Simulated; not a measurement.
# C2H10AlNSi: one molecule under many settings, part 2 of 2

Gaussian basis; the settings change from run to run.

## (6) PBE-QIDH/cc-pVDZ

This run has a grid of angular degree 47.

in.yaml reads:

```yaml
crystal:
  periodic: [false, false, false]
  atoms:
    - {symbol: C, position_ang: [-1.512639, -0.458999, 0.904571]}
    - {symbol: Si, position_ang: [0.338518, -0.179534, 0.917944]}
    - {symbol: N, position_ang: [1.122434, -1.651992, 0.483387]}
    - {symbol: C, position_ang: [0.722699, 1.255029, -0.223288]}
    - {symbol: Al, position_ang: [-0.103291, 1.028675, -1.966785]}
    - {symbol: H, position_ang: [-1.802888, -1.212009, 1.640258]}
    - {symbol: H, position_ang: [-1.851283, -0.820432, -0.074123]}
    - {symbol: H, position_ang: [-2.057131, 0.463833, 1.122910]}
    - {symbol: H, position_ang: [0.805559, 0.115241, 2.302962]}
    - {symbol: H, position_ang: [0.977224, -2.066135, -0.423958]}
    - {symbol: H, position_ang: [2.058729, -1.828911, 0.808324]}
    - {symbol: H, position_ang: [1.813844, 1.302968, -0.327723]}
    - {symbol: H, position_ang: [0.385739, 2.193752, 0.230792]}
    - {symbol: H, position_ang: [0.282145, -0.233942, -2.857777]}
    - {symbol: H, position_ang: [-1.201457, 2.041757, -2.507994]}
basis:
  gaussian: {orbitals: cc-pVDZ, final_grid: {core_spheres: 20, valence_spheres: 16, degree: 47}}
hamiltonian: {xc: {name: PBE-QIDH}}
output: {forces: true}
```

Started as:

```bash
$ dft run in.yaml --threads 4 --pin off --events-out ev --progress --plain --max-ram 10444MiB
```

Standard output (excerpt; [...] marks lines left out):

```text
Functional definition: PBE-QIDH
  name "PBE-QIDH"
  cite "Brémond, Sancho-García, Pérez-Jiménez & Adamo, J. Chem. Phys. 141, 031101 (2014) doi:10.1063/1.4890314"
  cite "Perdew, Burke & Ernzerhof, Phys. Rev. Lett. 77, 3865 (1996) doi:10.1103/PhysRevLett.77.3865"
[...]
1193 factors; integrals over basis functions are off by at most 1.3e-3 eV
[...]
mean field -18178.49109673 eV, -668.0472259809 hartree, gradient 4.2e-6 eV, S^2 0.000000; 0 other end points of the search recorded, 0 dependent functions left out
13 core orbitals not correlated: weight in the atoms' cores, before any rotation towards them, 1.000 or more for the frozen orbitals, at most 0.000 for the correlated occupied ones
reference -18178.49111204 eV, -668.0472265438 hartree; 15, 15 occupied and 100, 100 virtual orbitals, 1193 factors
second order -19.52589954 eV of doubles, -0.00000000 eV of singles
[...]
Atom 5 at    -1.802888    -1.212009     1.640258 Å, force    -0.044266    -0.128781     0.126346 eV/Å
Atom 6 at    -1.851283    -0.820432    -0.074123 Å, force    -0.040520    -0.056908    -0.156627 eV/Å
Atom 7 at    -2.057131     0.463833     1.122910 Å, force    -0.087350     0.155345     0.041140 eV/Å
Atom 8 at     0.805559     0.115241     2.302962 Å, force     0.017917     0.017358     0.072410 eV/Å
Atom 9 at     0.977224    -2.066135    -0.423958 Å, force     0.003998    -0.036241    -0.150448 eV/Å
Atom 10 at     2.058729    -1.828911     0.808324 Å, force     0.176571     0.014957     0.001139 eV/Å
Atom 11 at     1.813844     1.302968    -0.327723 Å, force     0.197877     0.007884    -0.016952 eV/Å
Atom 12 at     0.385739     2.193752     0.230792 Å, force    -0.053738     0.169455     0.088589 eV/Å
Atom 13 at     0.282145    -0.233942    -2.857777 Å, force    -0.000620    -0.006972    -0.018534 eV/Å
Atom 14 at    -1.201457     2.041757    -2.507994 Å, force    -0.009891     0.005400    -0.009939 eV/Å
Dipole moment:     0.206168    -0.002757    -0.025296 e Å
```

It took 13 s on 4 threads of Arm Neoverse V2, shared host.

Largest force 0.455 eV/Å, dipole 1.00 D.

## (7) PBE0/def2-TZVP

Options: unrestricted orbitals, D3(BJ) with three-body dispersion.

in.yaml: that of step 6 with these lines changed.

```diff
@@ -19,4 +19,5 @@
 basis:
-  gaussian: {orbitals: cc-pVDZ, final_grid: {core_spheres: 20, valence_spheres: 16, degree: 47}}
-hamiltonian: {xc: {name: PBE-QIDH}}
+  gaussian: {orbitals: def2-TZVP}
+magnetization: {spin_polarized: true, initial_magnetization: 0}
+hamiltonian: {xc: {name: PBE0}, dispersion: d3bjatm}
 output: {forces: true}
```

Same command.

Standard output (excerpt; [...] marks lines left out):

```text
Functional definition: PBE0
  name "PBE0"
  cite "Adamo & Barone, J. Chem. Phys. 110, 6158 (1999) doi:10.1063/1.478522"
  cite "Perdew, Burke & Ernzerhof, Phys. Rev. Lett. 77, 3865 (1996) doi:10.1103/PhysRevLett.77.3865"
  parent pbe
[...]
1502 factors; their error is unknown
[...]
mean field -18193.65282080 eV, -668.6044090635 hartree, gradient 2.2e-5 eV, S^2 0.000000; 0 other end points of the search recorded, 0 dependent functions left out
[...]
reference -18193.65286202 eV, -668.6044105785 hartree; 28, 28 occupied and 199, 199 virtual orbitals, 1502 factors
Total energy: -18193.96788881 eV, -668.6159875995 hartree
Atom 0 at    -1.512639    -0.458999     0.904571 Å, force    -0.003560    -0.000564     0.001751 eV/Å
Atom 1 at     0.338518    -0.179534     0.917944 Å, force    -0.004229     0.004384    -0.004196 eV/Å
[...]
Atom 5 at    -1.802888    -1.212009     1.640258 Å, force     0.002131     0.001256    -0.001521 eV/Å
Atom 6 at    -1.851283    -0.820432    -0.074123 Å, force     0.003004     0.000544    -0.000134 eV/Å
Atom 7 at    -2.057131     0.463833     1.122910 Å, force     0.002796    -0.000437    -0.001554 eV/Å
Atom 8 at     0.805559     0.115241     2.302962 Å, force     0.000088    -0.001249    -0.003047 eV/Å
Atom 9 at     0.977224    -2.066135    -0.423958 Å, force    -0.003883     0.004328    -0.003401 eV/Å
Atom 10 at     2.058729    -1.828911     0.808324 Å, force     0.005508     0.002042     0.001614 eV/Å
Atom 11 at     1.813844     1.302968    -0.327723 Å, force    -0.002261    -0.002809    -0.000666 eV/Å
Atom 12 at     0.385739     2.193752     0.230792 Å, force    -0.000291    -0.003413    -0.000415 eV/Å
Atom 13 at     0.282145    -0.233942    -2.857777 Å, force    -0.001168    -0.002900     0.000323 eV/Å
Atom 14 at    -1.201457     2.041757    -2.507994 Å, force    -0.000901    -0.001190     0.001775 eV/Å
Dipole moment:     0.196569     0.020270    -0.025879 e Å
```

Wall time 15 s (4 threads of Arm Neoverse V2, shared host); peak memory 0.81 GiB.

Largest force 0.008 eV/Å, dipole 0.96 D, ⟨S²⟩ 0.000.

## (8) PBE-QIDH/6-31G*

in.yaml: that of step 7 with these lines changed.

```diff
@@ -19,5 +19,3 @@
 basis:
-  gaussian: {orbitals: def2-TZVP}
-magnetization: {spin_polarized: true, initial_magnetization: 0}
-hamiltonian: {xc: {name: PBE0}, dispersion: d3bjatm}
-output: {forces: true}
+  gaussian: {orbitals: "6-31G*"}
+hamiltonian: {xc: {name: PBE-QIDH}}
```

Launched as before.

Standard output (excerpt; [...] marks lines left out):

```text
Functional definition: PBE-QIDH
  name "PBE-QIDH"
  cite "Brémond, Sancho-García, Pérez-Jiménez & Adamo, J. Chem. Phys. 141, 031101 (2014) doi:10.1063/1.4890314"
  cite "Perdew, Burke & Ernzerhof, Phys. Rev. Lett. 77, 3865 (1996) doi:10.1103/PhysRevLett.77.3865"
[...]
1070 factors; integrals over basis functions are off by at most 1.2e-3 eV
[...]
mean field -18177.52681002 eV, -668.0117890981 hartree, gradient 4.0e-6 eV, S^2 0.000000; 0 other end points of the search recorded, 0 dependent functions left out
13 core orbitals not correlated: weight in the atoms' cores, before any rotation towards them, 1.000 or more for the frozen orbitals, at most 0.000 for the correlated occupied ones
reference -18177.52682415 eV, -668.0117896174 hartree; 15, 15 occupied and 75, 75 virtual orbitals, 1070 factors
second order -17.34990809 eV of doubles, -0.00000000 eV of singles
Total energy: -18183.31012685 eV, -668.2243220714 hartree
```

It took 3.6 s on 4 threads of Arm Neoverse V2, shared host.

## (9) PBE0/def2-SVP

Set apart from the defaults: a point charge of 0.50 e beside it, D4 dispersion.

in.yaml: that of step 8 with these lines changed.

```diff
@@ -19,3 +19,3 @@
 basis:
-  gaussian: {orbitals: "6-31G*"}
-hamiltonian: {xc: {name: PBE-QIDH}}
+  gaussian: {orbitals: def2-SVP, point_charges: [{charge: 0.50, position_ang: [4.842, -0.004, 0.828]}]}
+hamiltonian: {xc: {name: PBE0}, dispersion: d4}
```

The command is unchanged.

Standard output:

```text
Functional definition: PBE0
  name "PBE0"
  cite "Adamo & Barone, J. Chem. Phys. 110, 6158 (1999) doi:10.1063/1.478522"
  cite "Perdew, Burke & Ernzerhof, Phys. Rev. Lett. 77, 3865 (1996) doi:10.1103/PhysRevLett.77.3865"
  parent pbe
  parameter a = 0.25
  parameter kappa = 0.804
  parameter beta = 0.06672455060314922
  exchange = (1 - a)*pbe_x(kappa = kappa, mu = beta*pi^2/3) + a*exact_x
  correlation = pbe_c(beta = beta)
1490 factors; their error is unknown
mean field evaluation 1: about -18172.1458 eV, gradient 7.3e1 eV
mean field evaluation 2: about -18164.9190 eV, gradient 8.7e1 eV
mean field evaluation 4: about -18184.0547 eV, gradient 4.0e0 eV
mean field evaluation 8: about -18184.0933 eV, gradient 6.6e-2 eV
mean field evaluation 16: about -18184.2386 eV, gradient 8.2e-5 eV
mean field -18184.23855146 eV, -668.2584410465 hartree, gradient 8.2e-5 eV, S^2 0.000000; 0 other end points of the search recorded, 0 dependent functions left out
reference -18184.23858681 eV, -668.2584423458 hartree; 28, 28 occupied and 100, 100 virtual orbitals, 1490 factors
Total energy: -18184.53592057 eV, -668.2693691597 hartree
```

It took 1.6 s on 4 threads of Arm Neoverse V2, shared host.

## (10) HSE06/cc-pVTZ

Set apart from the defaults: D4 dispersion, relativity set to scalar.

in.yaml: that of step 9 with these lines changed.

```diff
@@ -19,3 +19,4 @@
 basis:
-  gaussian: {orbitals: def2-SVP, point_charges: [{charge: 0.50, position_ang: [4.842, -0.004, 0.828]}]}
-hamiltonian: {xc: {name: PBE0}, dispersion: d4}
+  gaussian: {orbitals: cc-pVTZ}
+hamiltonian: {xc: {name: HSE06}, dispersion: d4, pseudopotentials: {relativity: scalar}}
+output: {forces: true}
```

The command is unchanged.

Standard output (excerpt; [...] marks lines left out):

```text
Functional definition: HSE06
  name "HSE06"
  cite "Heyd, Scuseria & Ernzerhof, J. Chem. Phys. 118, 8207 (2003) doi:10.1063/1.1564060"
  cite "Krukau, Vydrov, Izmaylov & Scuseria, J. Chem. Phys. 125, 224106 (2006) doi:10.1063/1.2404663"
  cite "Heyd & Scuseria, J. Chem. Phys. 120, 7274 (2004) doi:10.1063/1.1668634"
  cite "Ernzerhof & Perdew, J. Chem. Phys. 109, 3313 (1998) doi:10.1063/1.476928"
  cite "Perdew, Burke & Ernzerhof, Phys. Rev. Lett. 77, 3865 (1996) doi:10.1103/PhysRevLett.77.3865"
  parent pbe
[...]
  # The whole range is PBE's own exchange, as in plane waves. The composition of these papers is wPBEh.
[...]
1693 factors; their error is unknown
148 factors; integrals over basis functions are off by at most 5.4e-7 eV
[...]
Atom 5 at    -1.802888    -1.212009     1.640258 Å, force     0.000995     0.018106    -0.017072 eV/Å
Atom 6 at    -1.851283    -0.820432    -0.074123 Å, force     0.006293     0.009339     0.019772 eV/Å
Atom 7 at    -2.057131     0.463833     1.122910 Å, force     0.009931    -0.024134    -0.004459 eV/Å
Atom 8 at     0.805559     0.115241     2.302962 Å, force     0.010411     0.005870     0.037171 eV/Å
Atom 9 at     0.977224    -2.066135    -0.423958 Å, force     0.013836     0.022284     0.030438 eV/Å
Atom 10 at     2.058729    -1.828911     0.808324 Å, force    -0.024406     0.014553    -0.029301 eV/Å
Atom 11 at     1.813844     1.302968    -0.327723 Å, force    -0.025711     0.005024     0.005260 eV/Å
Atom 12 at     0.385739     2.193752     0.230792 Å, force     0.017473    -0.020955    -0.009214 eV/Å
Atom 13 at     0.282145    -0.233942    -2.857777 Å, force     0.002401    -0.022941    -0.019292 eV/Å
Atom 14 at    -1.201457     2.041757    -2.507994 Å, force    -0.020819     0.014251    -0.012330 eV/Å
Dipole moment:     0.191140     0.010005    -0.016616 e Å
```

Wall time 8.5 s (4 threads of Arm Neoverse V2, shared host); peak memory 1.1 GiB.

Largest force 0.177 eV/Å, dipole 0.92 D.

## (11) The runs in one table

```tsv
level	charge	multiplicity	geometry	functions	energy (eV)	time
r2SCAN50/ANO-RCC-VTZP	0	1	scaled	298	-18226.075	2.4 min
wB97M-V/pcseg-2	0	3	relaxed	298	-18196.496	51 s
r2SCAN50/def2-SVP	0	3	relaxed	128	-18185.961	14 s
wB97M-V/def2-SVP	0	1	shaken	128	-18182.554	6 s
PBE-QIDH/cc-pVDZ	0	1	relaxed	128	-18185.000	13 s
PBE0/def2-TZVP	0	1	relaxed	227	-18193.968	15 s
PBE-QIDH/6-31G*	0	1	relaxed	103	-18183.310	3.6 s
PBE0/def2-SVP	0	1	relaxed, point charge	128	-18184.536	1.6 s
HSE06/cc-pVTZ	0	1	relaxed	298	-18220.331	8.5 s
```

## (12) Results

This closing draws on all 2 parts.

| quantity | value |
| --- | --- |
| runs | 9 |
| quickest | PBE0/def2-SVP, 1.6 s |
| slowest | r2SCAN50/ANO-RCC-VTZP, 2.4 min |
| spread of total energies, same state and geometry | 37.0 eV |
| dipole, same state and geometry | 0.92 to 1.00 D |

**Reading.** r2SCAN50/ANO-RCC-VTZP took 90 times as long as PBE0/def2-SVP. The jobs differ in tasks and options as well as level. The totals spread over 37 eV; they can't be compared across methods or bases. Some of these runs are scalar-relativistic and others not, which shifts the totals of all-electron atoms past neon by eV; core potentials, where a basis has them, take the core out of the total altogether. At the PBE0-D4/def2-TZVP geometry and in the same state, runs without warnings or point charges leave forces up to 0.45 eV/Å (PBE-QIDH/cc-pVDZ). At that geometry and state the dipole changes by 8 % between the lowest and highest value.
